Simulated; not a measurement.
# SbH₂ (doublet): one geometry, many settings

What do other methods and options give for SbH₂ (doublet) at this geometry, and how long do they take?

Method: the settings change from run to run; program: unnamed code, Gaussian basis.

16 further runs of the same task are left out: 8 that didn't finish, 8 set aside as unsound or not needed.

## (1) What is computed

The geometry is a PBE0/def2-TZVPD stationary point (not a proven minimum) of the parent state, kept for this charge and spin. No spin-orbit coupling is included. Elements past krypton take def2 core potentials.

3 atoms, charge 0, spin multiplicity 2.

Atoms are counted from 1 here; the program's logs count them from 0.

Bond lengths: Sb1–H2 1.728 Å, Sb1–H3 1.728 Å. Angles: H2–Sb1–H3 90.6°.

Coordinates:

```
atom   x (Å)    y (Å)    z (Å)
 Sb1  0.0000  -0.0198   0.0000
  H2  0.0000   1.1955   1.2291
  H3  0.0000   1.1955  -1.2291
```

## (2) CCSD on UHF/def2-mTZVP

File in.yaml:

```yaml
crystal:
  periodic: [false, false, false]
  atoms:
    - {symbol: Sb, position_ang: [0.000000, -0.019793, 0.000000]}
    - {symbol: H, position_ang: [0.000000, 1.195507, 1.229100]}
    - {symbol: H, position_ang: [0.000000, 1.195507, -1.229100]}
basis:
  gaussian: {orbitals: def2-mTZVP, fitting: {mean_field: def2-universal-jkfit}}
magnetization: {spin_polarized: true, initial_magnetization: 1}
hamiltonian: {pseudopotentials: {relativity: none}}
correlation: {method: ccsd, electrons: valence}
```

Command:

```bash
$ dft run in.yaml --threads 1 --pin off --events-out ev --progress --plain --max-ram 2393MiB
```

Standard output:

```text
Functional definition: HF
  name "HF"
  cite "Fock, Z. Phys. 61, 126 (1930) doi:10.1007/BF01340294"
  parent pbe
  exchange = exact_x
  correlation = 0
254 factors; integrals over basis functions are off by at most 7.3e-1 eV
mean field evaluation 1: about -6541.0631 eV, gradient 5.2e0 eV
mean field evaluation 2: about -6541.3983 eV, gradient 1.8e0 eV
mean field evaluation 4: about -6541.4491 eV, gradient 2.5e-1 eV
mean field evaluation 8: about -6541.3983 eV, gradient 1.8e0 eV
mean field evaluation 16: about -6538.4401 eV, gradient 1.9e-1 eV
mean field -6541.45114663 eV, -240.3938956838 hartree, gradient 1.3e-6 eV, S^2 0.766426; 1 other end points of the search recorded, 0 dependent functions left out
determinant -6541.45114663 eV, -240.3938956838 hartree, with singles and doubles -6545.66558588 eV, -240.5487734695 hartree
determinant -6538.44194619 eV, -240.2833096074 hartree, with singles and doubles -6542.80657397 eV, -240.4437067197 hartree
4 core orbitals not correlated: weight in the atoms' cores, before any rotation towards them, 1.000 or more for the frozen orbitals, at most 0.000 for the correlated occupied ones
reference -6541.45114663 eV, -240.3938956838 hartree; 9, 8 occupied and 29, 30 virtual orbitals, 254 factors
second order -3.60697473 eV of doubles, -0.00000000 eV of singles
cycle   1  -4.21440039 eV  change    3.9e-5 eV  update   3.5e-4
cycle   2  -4.21446219 eV  change   -6.2e-5 eV  update   2.3e-4
cycle   3  -4.21444738 eV  change    1.5e-5 eV  update   5.6e-5
cycle   4  -4.21445019 eV  change   -2.8e-6 eV  update   2.3e-5
cycle   5  -4.21447229 eV  change   -2.2e-5 eV  update   5.0e-6
cycle   6  -4.21447510 eV  change   -2.8e-6 eV  update   1.0e-6
Total energy: -6545.66562172 eV, -240.5487747869 hartree
```

Wall time 3.3 s (1 thread of Intel Xeon at 2.50GHz, shared host).

From the report: ⟨S²⟩ of the determinant 0.766 (pure doublet: 0.75); correlation -4.2145 eV; T1 0.013; largest double amplitude 0.06.

## (3) MP2 on ROHF/def2-TZVP

File in.yaml:

```yaml
crystal:
  periodic: [false, false, false]
  atoms:
    - {symbol: Sb, position_ang: [0.000000, -0.019793, 0.000000]}
    - {symbol: H, position_ang: [0.000000, 1.195507, 1.229100]}
    - {symbol: H, position_ang: [0.000000, 1.195507, -1.229100]}
basis:
  gaussian: {orbitals: def2-TZVP}
magnetization: {spin_polarized: false, initial_magnetization: 1}
correlation: {method: mp2, electrons: outside_noble_gas}
```

Same command.

Standard output:

```text
Functional definition: HF
  name "HF"
  cite "Fock, Z. Phys. 61, 126 (1930) doi:10.1007/BF01340294"
  parent pbe
  exchange = exact_x
  correlation = 0
567 factors; integrals over basis functions are off by at most 7.3e-4 eV
mean field evaluation 1: about -6541.2578 eV, gradient 6.8e0 eV
mean field evaluation 2: about -6541.2602 eV, gradient 6.7e0 eV
mean field evaluation 4: about -6541.5890 eV, gradient 9.2e-1 eV
mean field evaluation 8: about -6541.5909 eV, gradient 5.0e-4 eV
mean field -6541.59094421 eV, -240.3990331501 hartree, gradient 4.8e-6 eV, S^2 0.750000; 0 other end points of the search recorded, 0 dependent functions left out
mean field evaluation 16: about -6541.7066 eV, gradient 2.6e-1 eV
9 core orbitals not correlated: weight in the atoms' cores, before any rotation towards them, 0.999 or more for the frozen orbitals, at most 0.000 for the correlated occupied ones
reference -6541.59094421 eV, -240.3990331501 hartree; 4, 3 occupied and 49, 50 virtual orbitals, 567 factors
second order -2.92999843 eV of doubles, -0.06206470 eV of singles
Total energy: -6544.58300734 eV, -240.5089894421 hartree
```

It took 2.6 s on 1 thread of Intel Xeon at 2.50GHz, shared host.

## (4) CASSCF(5,6)/def2-mTZVP

in.yaml: that of step 3 with these lines changed.

```diff
@@ -7,4 +7,5 @@
 basis:
-  gaussian: {orbitals: def2-TZVP}
+  gaussian: {orbitals: def2-mTZVP}
 magnetization: {spin_polarized: false, initial_magnetization: 1}
-correlation: {method: mp2, electrons: outside_noble_gas}
+correlation: {active_space: {window: {electrons: 5, orbitals: 6}}}
+scf: {lower_state_search: full}
```

The command is unchanged.

Standard output:

```text
Functional definition: HF
  name "HF"
  cite "Fock, Z. Phys. 61, 126 (1930) doi:10.1007/BF01340294"
  parent pbe
  exchange = exact_x
  correlation = 0
486 factors; integrals over basis functions are off by at most 2.4e-4 eV
mean field evaluation 1: about -6541.0439 eV, gradient 6.3e0 eV
mean field evaluation 2: about -6541.0446 eV, gradient 6.3e0 eV
mean field evaluation 4: about -6541.3410 eV, gradient 8.5e-1 eV
mean field evaluation 8: about -6541.3427 eV, gradient 1.8e-4 eV
mean field evaluation 16: about -6541.0079 eV, gradient 5.3e0 eV
mean field evaluation 32: about -6541.3427 eV, gradient 2.0e-4 eV
mean field -6541.34271526 eV, -240.3899109046 hartree, gradient 7.1e-7 eV, S^2 0.750000; 3 other end points of the search recorded, 0 dependent functions left out
reference -6541.34271526 eV, -240.3899109046 hartree; 13, 12 occupied and 29, 30 virtual orbitals, 486 factors
state -6542.44288103 eV, -240.4303412506 hartree
Total energy: -6542.44288103 eV, -240.4303412506 hartree
```

Wall time 4.2 s (1 thread of Intel Xeon at 2.50GHz, shared host).

From the report: 300 determinants; active occupations 1.96, 1.95, 1.00, 0.04, 0.04, 0.00.

## (5) BCCD/def2-mTZVP

File in.yaml:

```yaml
crystal:
  periodic: [false, false, false]
  atoms:
    - {symbol: Sb, position_ang: [0.000000, -0.019793, 0.000000]}
    - {symbol: H, position_ang: [0.000000, 1.195507, 1.229100]}
    - {symbol: H, position_ang: [0.000000, 1.195507, -1.229100]}
basis:
  gaussian: {orbitals: def2-mTZVP}
magnetization: {spin_polarized: true, initial_magnetization: 1}
hamiltonian: {xc: {name: B3LYP}}
correlation: {method: bccd, electrons: outside_noble_gas}
scf: {lower_state_search: off}
```

Same command.

Standard output:

```text
Functional definition: B3LYP
  name "B3LYP"
  cite "Stephens, Devlin, Chabalowski & Frisch, J. Phys. Chem. 98, 11623 (1994) doi:10.1021/j100096a001"
  cite "Becke, Phys. Rev. A 38, 3098 (1988) doi:10.1103/PhysRevA.38.3098"
  cite "Lee, Yang & Parr, Phys. Rev. B 37, 785 (1988) doi:10.1103/PhysRevB.37.785"
  cite "Vosko, Wilk & Nusair, Can. J. Phys. 58, 1200 (1980) doi:10.1139/p80-159"
  parameter a0 = 0.2
  parameter ax = 0.72
  parameter ac = 0.81
  exchange = (1 - a0 - ax)*slater_x + ax*b88_x + a0*exact_x
  correlation = (1 - ac)*vwn_rpa_c + ac*lyp_c
these checks for a lower state are left out or cut short: stability, starts, cluster_reference, orbital_swaps, neighbouring_geometries, increment
486 factors; integrals over basis functions are off by at most 2.4e-4 eV
mean field evaluation 1: about -6571.2268 eV, gradient 5.4e0 eV
mean field evaluation 2: about -6571.2600 eV, gradient 5.4e0 eV
mean field evaluation 4: about -6571.5052 eV, gradient 8.7e-1 eV
mean field evaluation 8: about -6571.5109 eV, gradient 1.6e-2 eV
mean field evaluation 16: about -6571.5109 eV, gradient 6.7e-6 eV
mean field -6571.51086649 eV, -241.4985700133 hartree, gradient 6.7e-6 eV, S^2 0.752890; 0 other end points of the search recorded, 0 dependent functions left out
9 core orbitals not correlated: weight in the atoms' cores, before any rotation towards them, 0.999 or more for the frozen orbitals, at most 0.000 for the correlated occupied ones
reference -6541.11165000 eV, -240.3814194126 hartree; 4, 3 occupied and 29, 30 virtual orbitals, 486 factors
second order -2.29881793 eV of doubles, -0.18835685 eV of singles
cycle   1  -2.84130253 eV  change   -3.6e-1 eV  update   5.6e-2
cycle   2  -2.99685418 eV  change   -1.6e-1 eV  update   2.1e-2
cycle   3  -3.01615402 eV  change   -1.9e-2 eV  update   6.6e-3
cycle   4  -3.01629490 eV  change   -1.4e-4 eV  update   2.3e-3
cycle   5  -3.01640752 eV  change   -1.1e-4 eV  update   9.0e-4
cycle   6  -3.01632788 eV  change    8.0e-5 eV  update   3.3e-4
cycle   7  -3.01646519 eV  change   -1.4e-4 eV  update   1.2e-4
cycle   8  -3.01648025 eV  change   -1.5e-5 eV  update   3.8e-5
cycle   9  -3.01647644 eV  change    3.8e-6 eV  update   1.6e-5
cycle  10  -3.01647816 eV  change   -1.7e-6 eV  update   5.3e-6
Total energy: -6544.12812816 eV, -240.4922729404 hartree
Checks for a lower state left out: stability, starts, cluster_reference, orbital_swaps, neighbouring_geometries, increment
```

Wall time 3.4 s (1 thread of Intel Xeon at 2.50GHz, shared host).

From the report: ⟨S²⟩ of the determinant 0.753 (pure doublet: 0.75); correlation -3.0165 eV; largest double amplitude 0.06.

## (6) BCCD on UHF/def2-SVPD

File in.yaml:

```yaml
crystal:
  periodic: [false, false, false]
  atoms:
    - {symbol: Sb, position_ang: [0.000000, -0.019793, 0.000000]}
    - {symbol: H, position_ang: [0.000000, 1.195507, 1.229100]}
    - {symbol: H, position_ang: [0.000000, 1.195507, -1.229100]}
basis:
  gaussian: {orbitals: def2-SVPD}
magnetization: {spin_polarized: true, initial_magnetization: 1}
correlation: {method: bccd, electrons: valence}
```

Same command.

Standard output:

```text
Functional definition: HF
  name "HF"
  cite "Fock, Z. Phys. 61, 126 (1930) doi:10.1007/BF01340294"
  parent pbe
  exchange = exact_x
  correlation = 0
573 factors; integrals over basis functions are off by at most 3.8e-4 eV
mean field evaluation 1: about -6541.0927 eV, gradient 5.1e0 eV
mean field evaluation 2: about -6541.1015 eV, gradient 5.2e0 eV
mean field evaluation 4: about -6541.4637 eV, gradient 5.2e-1 eV
mean field evaluation 8: about -6541.4689 eV, gradient 2.4e-3 eV
mean field evaluation 16: about -6541.4632 eV, gradient 5.5e-1 eV
mean field evaluation 32: about -6538.4857 eV, gradient 1.1e-3 eV
mean field -6541.46888665 eV, -240.3945476174 hartree, gradient 2.7e-6 eV, S^2 0.765878; 1 other end points of the search recorded, 0 dependent functions left out
determinant -6541.46888665 eV, -240.3945476174 hartree, with singles and doubles -6545.26470995 eV, -240.5340415509 hartree
determinant -6538.48573846 eV, -240.2849189434 hartree, with singles and doubles -6542.37030823 eV, -240.4276742496 hartree
4 core orbitals not correlated: weight in the atoms' cores, before any rotation towards them, 1.000 or more for the frozen orbitals, at most 0.000 for the correlated occupied ones
reference -6541.46888665 eV, -240.3945476174 hartree; 9, 8 occupied and 35, 36 virtual orbitals, 573 factors
second order -3.14110515 eV of doubles, -0.00000000 eV of singles
cycle   1  -3.77742120 eV  change   -1.8e-1 eV  update   1.8e-2
cycle   2  -3.78322903 eV  change   -5.8e-3 eV  update   5.4e-3
cycle   3  -3.78416390 eV  change   -9.3e-4 eV  update   1.9e-3
cycle   4  -3.78474126 eV  change   -5.8e-4 eV  update   5.5e-4
cycle   5  -3.78479969 eV  change   -5.8e-5 eV  update   1.9e-4
cycle   6  -3.78487691 eV  change   -7.7e-5 eV  update   6.9e-5
cycle   7  -3.78489721 eV  change   -2.0e-5 eV  update   2.9e-5
cycle   8  -3.78489335 eV  change    3.9e-6 eV  update   1.0e-5
Total energy: -6545.25378000 eV, -240.5336398827 hartree
```

Run time: 6.5 s. Hardware: 1 thread of Intel Xeon at 2.50GHz, shared host.

From the report: ⟨S²⟩ of the determinant 0.766 (pure doublet: 0.75); correlation -3.7849 eV; largest double amplitude 0.06.

## (7) CCSD(T) on UHF/def2-TZVP

in.yaml: that of step 6 with these lines changed.

```diff
@@ -7,4 +7,7 @@
 basis:
-  gaussian: {orbitals: def2-SVPD}
+  gaussian: {orbitals: def2-TZVP}
 magnetization: {spin_polarized: true, initial_magnetization: 1}
-correlation: {method: bccd, electrons: valence}
+hamiltonian: {pseudopotentials: {relativity: scalar}}
+correlation: {method: ccsd_t, electrons: outside_noble_gas}
+accuracy: high
+output: {forces: true}
```

Same command.

Standard output:

```text
Functional definition: HF
  name "HF"
  cite "Fock, Z. Phys. 61, 126 (1930) doi:10.1007/BF01340294"
  parent pbe
  exchange = exact_x
  correlation = 0
1177 factors; integrals over basis functions are off by at most 3.1e-9 eV
mean field evaluation 1: about -6541.2731 eV, gradient 5.6e0 eV
mean field evaluation 2: about -6541.2763 eV, gradient 5.6e0 eV
mean field evaluation 4: about -6541.7032 eV, gradient 6.9e-1 eV
mean field evaluation 8: about -6541.7080 eV, gradient 2.0e-3 eV
mean field evaluation 16: about -6541.6405 eV, gradient 2.0e0 eV
mean field evaluation 32: about -6538.7466 eV, gradient 6.9e-4 eV
mean field -6541.70800619 eV, -240.4033350987 hartree, gradient 1.0e-8 eV, S^2 0.766694; 1 other end points of the search recorded, 0 dependent functions left out
determinant -6541.70800619 eV, -240.4033350987 hartree, with singles and doubles -6545.28217441 eV, -240.5346833579 hartree
determinant -6538.74662720 eV, -240.2945064281 hartree, with singles and doubles -6542.44302013 eV, -240.4303463628 hartree
9 core orbitals not correlated: weight in the atoms' cores, before any rotation towards them, 0.999 or more for the frozen orbitals, at most 0.000 for the correlated occupied ones
reference -6541.70800619 eV, -240.4033350987 hartree; 4, 3 occupied and 49, 50 virtual orbitals, 1177 factors
second order -2.86694112 eV of doubles, -0.00000000 eV of singles
cycle   1  -3.53691894 eV  change   -1.7e-1 eV  update   1.6e-2
cycle   2  -3.54364930 eV  change   -6.7e-3 eV  update   4.1e-3
cycle   3  -3.54586606 eV  change   -2.2e-3 eV  update   1.3e-3
cycle   4  -3.54651912 eV  change   -6.5e-4 eV  update   3.6e-4
cycle   5  -3.54661723 eV  change   -9.8e-5 eV  update   1.1e-4
cycle   6  -3.54665171 eV  change   -3.4e-5 eV  update   3.2e-5
cycle   7  -3.54665901 eV  change   -7.3e-6 eV  update   9.7e-6
cycle   8  -3.54665725 eV  change    1.8e-6 eV  update   2.9e-6
cycle   9  -3.54665663 eV  change    6.2e-7 eV  update   8.9e-7
cycle  10  -3.54665647 eV  change    1.7e-7 eV  update   3.2e-7
cycle  11  -3.54665643 eV  change    3.8e-8 eV  update   1.2e-7
cycle  12  -3.54665639 eV  change    3.8e-8 eV  update   5.1e-8
cycle  13  -3.54665637 eV  change    1.6e-8 eV  update   2.6e-8
cycle  14  -3.54665610 eV  change    2.8e-7 eV  update   8.2e-8
cycle  15  -3.54665602 eV  change    8.0e-8 eV  update   2.8e-8
cycle  16  -3.54665600 eV  change    1.4e-8 eV  update   7.1e-9
cycle  17  -3.54665600 eV  change    1.5e-9 eV  update   2.3e-9
cycle  18  -3.54665600 eV  change  -1.4e-10 eV  update  6.5e-10
perturbative correction -0.10530165 eV, -0.0038697641 hartree
the calculation of the forces begins
Total energy: -6545.35996384 eV, -240.5375420669 hartree
Relativity: scalar
Atom 0 at     0.000000    -0.019793     0.000000 Å, force     0.000000     0.213605     0.000000 eV/Å
Atom 1 at     0.000000     1.195507     1.229100 Å, force    -0.000000    -0.106802    -0.112561 eV/Å
Atom 2 at     0.000000     1.195507    -1.229100 Å, force    -0.000000    -0.106802     0.112561 eV/Å
Dipole moment:    -0.000000    -0.042247     0.000000 e Å
```

Wall time 31 s (1 thread of Intel Xeon at 2.50GHz, shared host); peak memory 0.44 GiB.

From the report: ⟨S²⟩ of the determinant 0.767 (pure doublet: 0.75); correlation -3.6520 eV; T1 0.016; largest double amplitude 0.06.

## (8) All runs side by side

```
                                    level         correlated  functions  energy (eV)   time
                   CCSD on UHF/def2-mTZVP            valence         42   -6545.6656  3.3 s
                    MP2 on ROHF/def2-TZVP  outside noble gas         62   -6544.5830  2.6 s
                   CASSCF(5,6)/def2-mTZVP                            42   -6542.4429  4.2 s
      BCCD/def2-mTZVP (on B3LYP orbitals)  outside noble gas         42   -6544.1281  3.4 s
                    BCCD on UHF/def2-SVPD            valence         48   -6545.2538  6.5 s
CCSD(T) on UHF/def2-TZVP (relativity set)  outside noble gas         62   -6545.3600   31 s
```

## (9) Results

| quantity | value |
| --- | --- |
| runs | 6 |
| quickest | MP2 on ROHF/def2-TZVP, 2.6 s |
| slowest | CCSD(T) on UHF/def2-TZVP (relativity set), 31 s |

**Reading.** Total energies in different bases, with other cores or another treatment of relativity can't be set against each other. CCSD(T) on UHF/def2-TZVP (relativity set) took 12 times as long as MP2 on ROHF/def2-TZVP; the jobs differ in more than the method.
